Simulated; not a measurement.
# C₂H₈OSi₂: a spread of methods and bases

How do the results and run time of C₂H₈OSi₂ respond when the settings are drawn wide?

Method: the settings change from run to run; program: unnamed code, Gaussian basis.

**1. The geometry**

An earlier PBE0-D4 in a triple-zeta def2 set relaxation fixed the geometry.

SMILES `O/C([SiH3])=C/[SiH3]`, 13 atoms, charge 0, spin multiplicity 1.

Atoms are counted from 1 here; the program's logs count them from 0.

Bond lengths: O1–C2 1.359 Å, O1–H6 0.966 Å, C2–Si3 1.884 Å, C2–C4 1.340 Å, Si3–H7 1.483 Å, Si3–H8 1.484 Å, Si3–H9 1.484 Å, C4–Si5 1.857 Å, C4–H10 1.094 Å, Si5–H11 1.488 Å, Si5–H12 1.487 Å, Si5–H13 1.488 Å. Angles: C2–O1–H6 109.4°, O1–C2–Si3 111.2°, O1–C2–C4 123.6°, Si3–C2–C4 125.2°, C2–Si3–H7 108.3°, C2–Si3–H8 109.6°, C2–Si3–H9 109.6°, H7–Si3–H8 110.0°, H7–Si3–H9 110.0°, H8–Si3–H9 109.4°, C2–C4–Si5 127.3°, C2–C4–H10 117.0°, Si5–C4–H10 115.8°, C4–Si5–H11 112.6°, C4–Si5–H12 107.2°, C4–Si5–H13 112.6°, H11–Si5–H12 108.2°, H11–Si5–H13 107.9° and more.

Coordinates:

```
atom    x (Å)    y (Å)    z (Å)
  O1  -0.5845   2.1073   0.9046
  C2  -0.2323   0.8886   0.4183
 Si3   0.7107  -0.1115   1.7070
  C4  -0.5264   0.4703  -0.8202
 Si5  -0.0970  -1.1665  -1.5861
  H6  -1.0649   2.5973   0.2251
  H7   1.0632  -1.4243   1.1129
  H8   1.9436   0.6173   2.0968
  H9  -0.1434  -0.3091   2.9048
 H10  -1.0816   1.1637  -1.4593
 H11   1.3714  -1.3944  -1.6607
 H12  -0.6377  -1.1594  -2.9715
 H13  -0.7008  -2.3142  -0.8569
```

**2. revPBE0/def2-TZVPD**

Set apart from the defaults: a grid of angular degree 47, finite nuclei, D3(BJ) with three-body dispersion.

Input file in.yaml:

```yaml
crystal:
  periodic: [false, false, false]
  atoms:
    - {symbol: O, position_ang: [-0.584485, 2.107316, 0.904636]}
    - {symbol: C, position_ang: [-0.232262, 0.888622, 0.418264]}
    - {symbol: Si, position_ang: [0.710678, -0.111525, 1.707032]}
    - {symbol: C, position_ang: [-0.526423, 0.470324, -0.820220]}
    - {symbol: Si, position_ang: [-0.096970, -1.166476, -1.586090]}
    - {symbol: H, position_ang: [-1.064929, 2.597255, 0.225150]}
    - {symbol: H, position_ang: [1.063187, -1.424268, 1.112865]}
    - {symbol: H, position_ang: [1.943586, 0.617313, 2.096767]}
    - {symbol: H, position_ang: [-0.143358, -0.309109, 2.904834]}
    - {symbol: H, position_ang: [-1.081585, 1.163702, -1.459278]}
    - {symbol: H, position_ang: [1.371409, -1.394389, -1.660741]}
    - {symbol: H, position_ang: [-0.637686, -1.159362, -2.971452]}
    - {symbol: H, position_ang: [-0.700762, -2.314204, -0.856865]}
basis:
  gaussian: {orbitals: def2-TZVPD, final_grid: {core_spheres: 20, valence_spheres: 16, degree: 47}, nuclear_model: gaussian}
hamiltonian: {xc: {name: revPBE0}, dispersion: d3bjatm}
output: {forces: true}
```

The run is started by

```bash
> dft run in.yaml --threads 4 --pin off --events-out ev --progress --plain --max-ram 10444MiB
```

Output (excerpt; [...] marks lines left out):

```text
Functional definition: revPBE0
  name "revPBE0"
  cite "Zhang & Yang, Phys. Rev. Lett. 80, 890 (1998) doi:10.1103/PhysRevLett.80.890"
  cite "Adamo & Barone, J. Chem. Phys. 110, 6158 (1999) doi:10.1063/1.478522"
  cite "Perdew, Burke & Ernzerhof, Phys. Rev. Lett. 77, 3865 (1996) doi:10.1103/PhysRevLett.77.3865"
[...]
1532 factors; their error is unknown
[...]
mean field -20002.97265281 eV, -735.0956864889 hartree, gradient 1.7e-5 eV, S^2 0.000000; 0 other end points of the search recorded, 0 dependent functions left out
[...]
reference -20002.97271209 eV, -735.0956886673 hartree; 28, 28 occupied and 244, 244 virtual orbitals, 1532 factors
Total energy: -20003.64734108 eV, -735.1204808257 hartree
Atom 0 at    -0.584485     2.107316     0.904636 Å, force    -0.069118     0.205093     0.056426 eV/Å
Atom 1 at    -0.232262     0.888622     0.418264 Å, force     0.052525    -0.101429     0.019059 eV/Å
Atom 2 at     0.710678    -0.111525     1.707032 Å, force     0.036829    -0.060958     0.026022 eV/Å
Atom 3 at    -0.526423     0.470324    -0.820220 Å, force    -0.039973     0.004644    -0.097763 eV/Å
Atom 4 at    -0.096970    -1.166476    -1.586090 Å, force     0.016709    -0.059762    -0.024597 eV/Å
Atom 5 at    -1.064929     2.597255     0.225150 Å, force     0.005327     0.002144     0.016448 eV/Å
Atom 6 at     1.063187    -1.424268     1.112865 Å, force     0.000263    -0.001329    -0.001754 eV/Å
Atom 7 at     1.943586     0.617313     2.096767 Å, force     0.011337     0.009935     0.002234 eV/Å
Atom 8 at    -0.143358    -0.309109     2.904834 Å, force    -0.010859     0.000412     0.010976 eV/Å
Atom 9 at    -1.081585     1.163702    -1.459278 Å, force    -0.002991     0.002821    -0.004671 eV/Å
Atom 10 at     1.371409    -1.394389    -1.660741 Å, force     0.012788     0.002595     0.003465 eV/Å
Atom 11 at    -0.637686    -1.159362    -2.971452 Å, force    -0.006962     0.001650    -0.016797 eV/Å
Atom 12 at    -0.700762    -2.314204    -0.856865 Å, force    -0.005876    -0.005815     0.010952 eV/Å
Dipole moment:    -0.124136     0.209098    -0.081209 e Å
```

Wall time 5.5 s (4 threads of Intel Xeon 6975P-C, shared host); peak memory 0.94 GiB.

Largest force 0.224 eV/Å, dipole 1.23 D.

**3. r2SCAN/ANO-RCC-VTZP**

Options: charge +1, multiplicity 2, atoms shaken by 0.15 Å, the search for lower states set to full.

Input file in.yaml:

```yaml
crystal:
  periodic: [false, false, false]
  atoms:
    - {symbol: O, position_ang: [-0.531314, 2.210110, 0.854112]}
    - {symbol: C, position_ang: [-0.523746, 1.026251, 0.546409]}
    - {symbol: Si, position_ang: [0.795330, -0.032321, 1.649231]}
    - {symbol: C, position_ang: [-0.668931, 0.298454, -0.567959]}
    - {symbol: Si, position_ang: [0.036270, -1.188630, -1.677357]}
    - {symbol: H, position_ang: [-1.203874, 2.783857, 0.510227]}
    - {symbol: H, position_ang: [1.116970, -1.806665, 1.062425]}
    - {symbol: H, position_ang: [1.854453, 0.503763, 2.148214]}
    - {symbol: H, position_ang: [-0.001144, -0.666143, 2.950045]}
    - {symbol: H, position_ang: [-0.963421, 1.476742, -1.170992]}
    - {symbol: H, position_ang: [1.370950, -1.408376, -1.675251]}
    - {symbol: H, position_ang: [-0.588532, -1.224792, -3.088565]}
    - {symbol: H, position_ang: [-0.773243, -2.435198, -1.161989]}
basis:
  gaussian: {orbitals: ANO-RCC-VTZP}
total_charge: 1
magnetization: {spin_polarized: true, initial_magnetization: 1}
hamiltonian: {xc: {name: r2SCAN}}
scf: {lower_state_search: full}
output: {forces: true}
```

The command is unchanged.

Output (excerpt; [...] marks lines left out):

```text
Functional definition: r2SCAN
  name "r2SCAN"
  cite "Furness, Kaplan, Ning, Perdew & Sun, J. Phys. Chem. Lett. 11, 8208 (2020) doi:10.1021/acs.jpclett.0c02405"
  cite "Furness, Kaplan, Ning, Perdew & Sun, J. Phys. Chem. Lett. 11, 9248 (2020) doi:10.1021/acs.jpclett.0c03077"
  parent r2scan
[...]
1788 factors; their error is unknown
[...]
mean field -20026.26780143 eV, -735.9517674107 hartree, gradient 2.8e-5 eV, S^2 0.764106; 7 other end points of the search recorded, 0 dependent functions left out
[...]
reference -20026.26782280 eV, -735.9517681962 hartree; 28, 27 occupied and 242, 243 virtual orbitals, 1788 factors
Total energy: -20026.26782280 eV, -735.9517681962 hartree
Relativity: scalar
Atom 0 at    -0.531314     2.210110     0.854112 Å, force    -0.225977     3.828634     2.209137 eV/Å
[...]
Atom 3 at    -0.668931     0.298454    -0.567959 Å, force    -1.151108     3.353583    -4.019045 eV/Å
Atom 4 at     0.036270    -1.188630    -1.677357 Å, force    -5.680116    -1.398675    -0.195111 eV/Å
Atom 5 at    -1.203874     2.783857     0.510227 Å, force    -1.152518     0.906834    -0.760407 eV/Å
Atom 6 at     1.116970    -1.806665     1.062425 Å, force    -0.455535     3.138204     0.464059 eV/Å
Atom 7 at     1.854453     0.503763     2.148214 Å, force     4.466652     2.695864     1.513645 eV/Å
Atom 8 at    -0.001144    -0.666143     2.950045 Å, force     0.326009     1.006730    -1.438898 eV/Å
Atom 9 at    -0.963421     1.476742    -1.170992 Å, force     0.858950    -3.453522    -0.160138 eV/Å
Atom 10 at     1.370950    -1.408376    -1.675251 Å, force     2.999329     0.075518     0.310440 eV/Å
Atom 11 at    -0.588532    -1.224792    -3.088565 Å, force     0.597806     0.860828     0.871562 eV/Å
Atom 12 at    -0.773243    -2.435198    -1.161989 Å, force     0.960359     1.027414     0.054101 eV/Å
Dipole moment:    -0.155244     0.633278     0.045257 e Å
```

It took 42 s on 4 threads of Intel Xeon 6975P-C, shared host; peak memory 1.6 GiB.

Largest force 8.064 eV/Å, ⟨S²⟩ 0.764.

**4. SVWN5/def2-TZVPP**

Input file in.yaml:

```yaml
crystal:
  periodic: [false, false, false]
  atoms:
    - {symbol: O, position_ang: [-0.584485, 2.107316, 0.904636]}
    - {symbol: C, position_ang: [-0.232262, 0.888622, 0.418264]}
    - {symbol: Si, position_ang: [0.710678, -0.111525, 1.707032]}
    - {symbol: C, position_ang: [-0.526423, 0.470324, -0.820220]}
    - {symbol: Si, position_ang: [-0.096970, -1.166476, -1.586090]}
    - {symbol: H, position_ang: [-1.064929, 2.597255, 0.225150]}
    - {symbol: H, position_ang: [1.063187, -1.424268, 1.112865]}
    - {symbol: H, position_ang: [1.943586, 0.617313, 2.096767]}
    - {symbol: H, position_ang: [-0.143358, -0.309109, 2.904834]}
    - {symbol: H, position_ang: [-1.081585, 1.163702, -1.459278]}
    - {symbol: H, position_ang: [1.371409, -1.394389, -1.660741]}
    - {symbol: H, position_ang: [-0.637686, -1.159362, -2.971452]}
    - {symbol: H, position_ang: [-0.700762, -2.314204, -0.856865]}
basis:
  gaussian: {orbitals: def2-TZVPP}
hamiltonian: {xc: {name: SVWN5}}
output: {forces: true}
```

Launched as before.

Output (excerpt; [...] marks lines left out):

```text
Functional definition: SVWN5
  name "SVWN5"
  cite "Dirac, Proc. Camb. Phil. Soc. 26, 376 (1930) doi:10.1017/S0305004100016108"
  cite "Slater, Phys. Rev. 81, 385 (1951) doi:10.1103/PhysRev.81.385"
  cite "Vosko, Wilk & Nusair, Can. J. Phys. 58, 1200 (1980) doi:10.1139/p80-159"
[...]
1559 factors; their error is unknown
[...]
mean field -19909.61602815 eV, -731.6648938122 hartree, gradient 3.5e-5 eV, S^2 0.000000; 0 other end points of the search recorded, 0 dependent functions left out
[...]
reference -19909.61607414 eV, -731.6648955022 hartree; 28, 28 occupied and 261, 261 virtual orbitals, 1559 factors
Total energy: -19909.61607414 eV, -731.6648955022 hartree
Atom 0 at    -0.584485     2.107316     0.904636 Å, force     0.386741    -0.538121     0.382254 eV/Å
Atom 1 at    -0.232262     0.888622     0.418264 Å, force     0.048746     0.110458     0.252004 eV/Å
[...]
Atom 3 at    -0.526423     0.470324    -0.820220 Å, force     0.189332    -0.380630     0.052971 eV/Å
Atom 4 at    -0.096970    -1.166476    -1.586090 Å, force    -0.070108     0.327461     0.194500 eV/Å
Atom 5 at    -1.064929     2.597255     0.225150 Å, force    -0.314174     0.307433    -0.458922 eV/Å
Atom 6 at     1.063187    -1.424268     1.112865 Å, force     0.025845    -0.155962    -0.112734 eV/Å
Atom 7 at     1.943586     0.617313     2.096767 Å, force     0.124853     0.080915     0.040542 eV/Å
Atom 8 at    -0.143358    -0.309109     2.904834 Å, force    -0.090644    -0.014458     0.124121 eV/Å
Atom 9 at    -1.081585     1.163702    -1.459278 Å, force    -0.157552     0.202220    -0.175289 eV/Å
Atom 10 at     1.371409    -1.394389    -1.660741 Å, force     0.151197    -0.024002     0.002950 eV/Å
Atom 11 at    -0.637686    -1.159362    -2.971452 Å, force    -0.050325     0.000293    -0.130021 eV/Å
Atom 12 at    -0.700762    -2.314204    -0.856865 Å, force    -0.055670    -0.115946     0.083485 eV/Å
Dipole moment:    -0.129832     0.224958    -0.077736 e Å
```

It took 1.4 s on 4 threads of Intel Xeon 6975P-C, shared host; peak memory 0.42 GiB.

Largest force 0.765 eV/Å, dipole 1.30 D.

**5. revPBE/aug-pcseg-2**

This run has multiplicity 3.

in.yaml, as its differences from that of step 4:

```diff
@@ -17,4 +17,4 @@
 basis:
-  gaussian: {orbitals: def2-TZVPP}
-hamiltonian: {xc: {name: SVWN5}}
-output: {forces: true}
+  gaussian: {orbitals: aug-pcseg-2}
+magnetization: {spin_polarized: true, initial_magnetization: 2}
+hamiltonian: {xc: {name: revPBE}}
```

The command is unchanged.

Output:

```text
Functional definition: revPBE
  name "revPBE"
  cite "Zhang & Yang, Phys. Rev. Lett. 80, 890 (1998) doi:10.1103/PhysRevLett.80.890"
  cite "Perdew, Burke & Ernzerhof, Phys. Rev. Lett. 77, 3865 (1996) doi:10.1103/PhysRevLett.77.3865"
  parameter kappa = 1.245
  parameter beta = 0.06672455060314922
  exchange = pbe_x(kappa = kappa, mu = beta*pi^2/3)
  correlation = pbe_c(beta = beta)
1759 factors; their error is unknown
mean field evaluation 1: about -19984.5099 eV, gradient 5.5e1 eV
mean field evaluation 2: about -19873.1228 eV, gradient 1.4e2 eV
mean field evaluation 4: about -19999.1798 eV, gradient 1.2e1 eV
mean field evaluation 8: about -20000.0488 eV, gradient 1.1e-1 eV
mean field evaluation 16: about -20000.0012 eV, gradient 5.2e-3 eV
mean field -20000.00115339 eV, -734.9864858996 hartree, gradient 1.3e-5 eV, S^2 2.005813; 1 other end points of the search recorded, 0 dependent functions left out
reference -20000.00128957 eV, -734.9864909038 hartree; 29, 27 occupied and 393, 395 virtual orbitals, 1759 factors
Total energy: -20000.00128957 eV, -734.9864909038 hartree
```

Run time: 14 s. Hardware: 4 threads of Intel Xeon 6975P-C, shared host; peak memory 2.3 GiB.

⟨S²⟩ 2.006.

**6. r2SCAN0/x2c-TZVPPall**

Options: atoms shaken by 0.15 Å, D3(BJ) with three-body dispersion.

Input file in.yaml:

```yaml
crystal:
  periodic: [false, false, false]
  atoms:
    - {symbol: O, position_ang: [-0.449422, 2.099868, 0.821225]}
    - {symbol: C, position_ang: [-0.052231, 0.962503, 0.120518]}
    - {symbol: Si, position_ang: [0.661597, -0.017891, 1.788475]}
    - {symbol: C, position_ang: [-0.343720, 0.650567, -0.898451]}
    - {symbol: Si, position_ang: [-0.167574, -1.293497, -1.466985]}
    - {symbol: H, position_ang: [-0.848228, 2.299773, 0.304463]}
    - {symbol: H, position_ang: [0.925207, -1.318530, 1.277967]}
    - {symbol: H, position_ang: [2.182153, 0.667719, 2.136056]}
    - {symbol: H, position_ang: [-0.067323, -0.332818, 2.804892]}
    - {symbol: H, position_ang: [-1.230284, 0.856684, -1.454548]}
    - {symbol: H, position_ang: [1.164228, -1.277272, -1.552337]}
    - {symbol: H, position_ang: [-0.548945, -1.010063, -3.155459]}
    - {symbol: H, position_ang: [-0.792013, -2.289523, -0.977590]}
basis:
  gaussian: {orbitals: x2c-TZVPPall}
hamiltonian: {xc: {name: r2SCAN0}, dispersion: d3bjatm}
```

Launched as before.

Output (excerpt; [...] marks lines left out):

```text
Functional definition: r2SCAN0
  name "r2SCAN0"
  cite "Bursch, Neugebauer, Ehlert & Grimme, J. Chem. Phys. 156, 134105 (2022) doi:10.1063/5.0086040"
  cite "Furness, Kaplan, Ning, Perdew & Sun, J. Phys. Chem. Lett. 11, 8208 (2020) doi:10.1021/acs.jpclett.0c02405"
  cite "Furness, Kaplan, Ning, Perdew & Sun, J. Phys. Chem. Lett. 11, 9248 (2020) doi:10.1021/acs.jpclett.0c03077"
  parent r2scan
[...]
1587 factors; their error is unknown
[...]
mean field -20027.95343904 eV, -736.0137134503 hartree, gradient 4.7e-5 eV, S^2 0.000000; 0 other end points of the search recorded, 0 dependent functions left out
reference -20027.95345070 eV, -736.0137138787 hartree; 28, 28 occupied and 261, 261 virtual orbitals, 1587 factors
Total energy: -20028.06366191 eV, -736.0177640662 hartree
Relativity: scalar
```

It took 3.2 s on 4 threads of Intel Xeon 6975P-C, shared host; peak memory 0.69 GiB.

**7. rPW86-PBE/pcseg-2**

Set apart from the defaults: charge +1, multiplicity 2, atoms shaken by 0.03 Å, a grid of angular degree 23, finite nuclei, a point charge of -1.00 e beside it, D4 dispersion.

Input file in.yaml:

```yaml
crystal:
  periodic: [false, false, false]
  atoms:
    - {symbol: O, position_ang: [-0.569095, 2.133956, 0.875844]}
    - {symbol: C, position_ang: [-0.244752, 0.886338, 0.416827]}
    - {symbol: Si, position_ang: [0.687098, -0.066659, 1.724678]}
    - {symbol: C, position_ang: [-0.558039, 0.513150, -0.764181]}
    - {symbol: Si, position_ang: [-0.097511, -1.198580, -1.563600]}
    - {symbol: H, position_ang: [-1.080260, 2.571270, 0.219779]}
    - {symbol: H, position_ang: [1.030261, -1.418818, 1.102252]}
    - {symbol: H, position_ang: [1.968329, 0.614481, 2.050698]}
    - {symbol: H, position_ang: [-0.182090, -0.305303, 2.904576]}
    - {symbol: H, position_ang: [-1.095389, 1.178021, -1.430816]}
    - {symbol: H, position_ang: [1.409926, -1.434611, -1.641456]}
    - {symbol: H, position_ang: [-0.616471, -1.202717, -2.994854]}
    - {symbol: H, position_ang: [-0.745719, -2.366301, -0.821225]}
basis:
  gaussian: {orbitals: pcseg-2, final_grid: {core_spheres: 8, valence_spheres: 7, degree: 23}, nuclear_model: gaussian, point_charges: [{charge: -1.00, position_ang: [6.654, -0.322, -0.681]}]}
total_charge: 1
magnetization: {spin_polarized: true, initial_magnetization: 1}
hamiltonian: {xc: {name: rPW86-PBE}, dispersion: d4}
output: {forces: true}
```

Launched as before.

Output (excerpt; [...] marks lines left out):

```text
Functional definition: rPW86-PBE
  name "rPW86-PBE"
  cite "Murray, Lee & Langreth, J. Chem. Theory Comput. 5, 2754 (2009) doi:10.1021/ct900365q"
  cite "Perdew, Burke & Ernzerhof, Phys. Rev. Lett. 77, 3865 (1996) doi:10.1103/PhysRevLett.77.3865"
  parent pbe
[...]
1406 factors; their error is unknown
[...]
mean field -20026.35396986 eV, -735.9549340422 hartree, gradient 5.0e-5 eV, S^2 0.753199; 6 other end points of the search recorded, 0 dependent functions left out
[...]
reference -20026.35414473 eV, -735.9549404683 hartree; 28, 27 occupied and 242, 243 virtual orbitals, 1406 factors
Total energy: -20026.66556827 eV, -735.9663850724 hartree
Atom 0 at    -0.569095     2.133956     0.875844 Å, force     1.023080    -1.599854     0.946370 eV/Å
Atom 1 at    -0.244752     0.886338     0.416827 Å, force     1.295999     3.048532     6.337547 eV/Å
[...]
Atom 3 at    -0.558039     0.513150    -0.764181 Å, force    -1.193576    -3.098999    -6.439312 eV/Å
Atom 4 at    -0.097511    -1.198580    -1.563600 Å, force    -0.108709    -0.357966    -0.895653 eV/Å
Atom 5 at    -1.080260     2.571270     0.219779 Å, force    -1.163011     1.357284    -1.416617 eV/Å
Atom 6 at     1.030261    -1.418818     1.102252 Å, force    -0.274481     0.651196     0.157590 eV/Å
Atom 7 at     1.968329     0.614481     2.050698 Å, force    -0.157586     0.225527    -0.011836 eV/Å
Atom 8 at    -0.182090    -0.305303     2.904576 Å, force    -0.128207     0.261644    -0.037457 eV/Å
Atom 9 at    -1.095389     1.178021    -1.430816 Å, force    -0.219065     0.295420    -0.242379 eV/Å
Atom 10 at     1.409926    -1.434611    -1.641456 Å, force    -0.396749     0.259260     0.320967 eV/Å
Atom 11 at    -0.616471    -1.202717    -2.994854 Å, force     0.101766     0.209200     0.683862 eV/Å
Atom 12 at    -0.745719    -2.366301    -0.821225 Å, force     0.229532     0.573423     0.007966 eV/Å
Dipole moment:    -0.038362     0.261527    -0.298480 e Å
```

Wall time 5.5 s (4 threads of Intel Xeon 6975P-C, shared host); peak memory 0.54 GiB.

Largest force 7.245 eV/Å, ⟨S²⟩ 0.753.

**8. wPBEh/STO-3G**

Set apart from the defaults: charge -1, multiplicity 2, atoms shaken by 0.08 Å.

Input file in.yaml:

```yaml
crystal:
  periodic: [false, false, false]
  atoms:
    - {symbol: O, position_ang: [-0.498751, 2.012807, 0.930169]}
    - {symbol: C, position_ang: [-0.193575, 0.888218, 0.435841]}
    - {symbol: Si, position_ang: [0.703549, -0.237316, 1.734247]}
    - {symbol: C, position_ang: [-0.486092, 0.559325, -0.788178]}
    - {symbol: Si, position_ang: [-0.203238, -1.141195, -1.526432]}
    - {symbol: H, position_ang: [-1.029111, 2.590401, 0.267479]}
    - {symbol: H, position_ang: [1.148404, -1.425931, 1.048160]}
    - {symbol: H, position_ang: [2.058317, 0.685112, 2.099836]}
    - {symbol: H, position_ang: [-0.146676, -0.276402, 2.831322]}
    - {symbol: H, position_ang: [-1.054195, 1.114287, -1.515593]}
    - {symbol: H, position_ang: [1.406204, -1.333551, -1.605970]}
    - {symbol: H, position_ang: [-0.554371, -1.131688, -2.810318]}
    - {symbol: H, position_ang: [-0.670752, -2.435388, -0.847107]}
basis:
  gaussian: {orbitals: STO-3G}
total_charge: -1
magnetization: {spin_polarized: true, initial_magnetization: 1}
hamiltonian: {xc: {name: wPBEh}}
output: {forces: true}
```

The command is unchanged.

Output (excerpt; [...] marks lines left out):

```text
Functional definition: wPBEh
  name "wPBEh"
  cite "Heyd, Scuseria & Ernzerhof, J. Chem. Phys. 118, 8207 (2003) doi:10.1063/1.1564060"
  cite "Krukau, Vydrov, Izmaylov & Scuseria, J. Chem. Phys. 125, 224106 (2006) doi:10.1063/1.2404663"
  cite "Heyd & Scuseria, J. Chem. Phys. 120, 7274 (2004) doi:10.1063/1.1668634"
  cite "Ernzerhof & Perdew, J. Chem. Phys. 109, 3313 (1998) doi:10.1063/1.476928"
  cite "Perdew, Burke & Ernzerhof, Phys. Rev. Lett. 77, 3865 (1996) doi:10.1103/PhysRevLett.77.3865"
  parent pbe
[...]
517 factors; integrals over basis functions are off by at most 4.8e-5 eV
91 factors; integrals over basis functions are off by at most 2.0e-7 eV
[...]
mean field -19750.26045485 eV, -725.8086845082 hartree, gradient 4.1e-5 eV, S^2 0.752514; 0 other end points of the search recorded, 0 dependent functions left out
[...]
Atom 3 at    -0.486092     0.559325    -0.788178 Å, force    -0.991506    -6.083303    -9.284872 eV/Å
Atom 4 at    -0.203238    -1.141195    -1.526432 Å, force     3.119828     1.501179     4.784050 eV/Å
Atom 5 at    -1.029111     2.590401     0.267479 Å, force     0.159427    -0.877319    -0.121094 eV/Å
Atom 6 at     1.148404    -1.425931     1.048160 Å, force    -0.187018    -0.431657     0.729134 eV/Å
Atom 7 at     2.058317     0.685112     2.099836 Å, force    -1.742588    -1.794871     0.242090 eV/Å
Atom 8 at    -0.146676    -0.276402     2.831322 Å, force    -0.428887    -0.735779     1.896534 eV/Å
Atom 9 at    -1.054195     1.114287    -1.515593 Å, force    -0.287136     1.164775     0.362633 eV/Å
Atom 10 at     1.406204    -1.333551    -1.605970 Å, force    -2.472702    -0.344561     0.117034 eV/Å
Atom 11 at    -0.554371    -1.131688    -2.810318 Å, force    -1.195961    -0.340948    -3.685582 eV/Å
Atom 12 at    -0.670752    -2.435388    -0.847107 Å, force     0.501015     0.796614    -0.668294 eV/Å
Dipole moment:    -0.270831    -0.063438     0.216696 e Å
```

Run time: 0.75 s. Hardware: 4 threads of Intel Xeon 6975P-C, shared host.

Largest force 12.957 eV/Å, ⟨S²⟩ 0.753.

(Continued in part 2 of 2.)
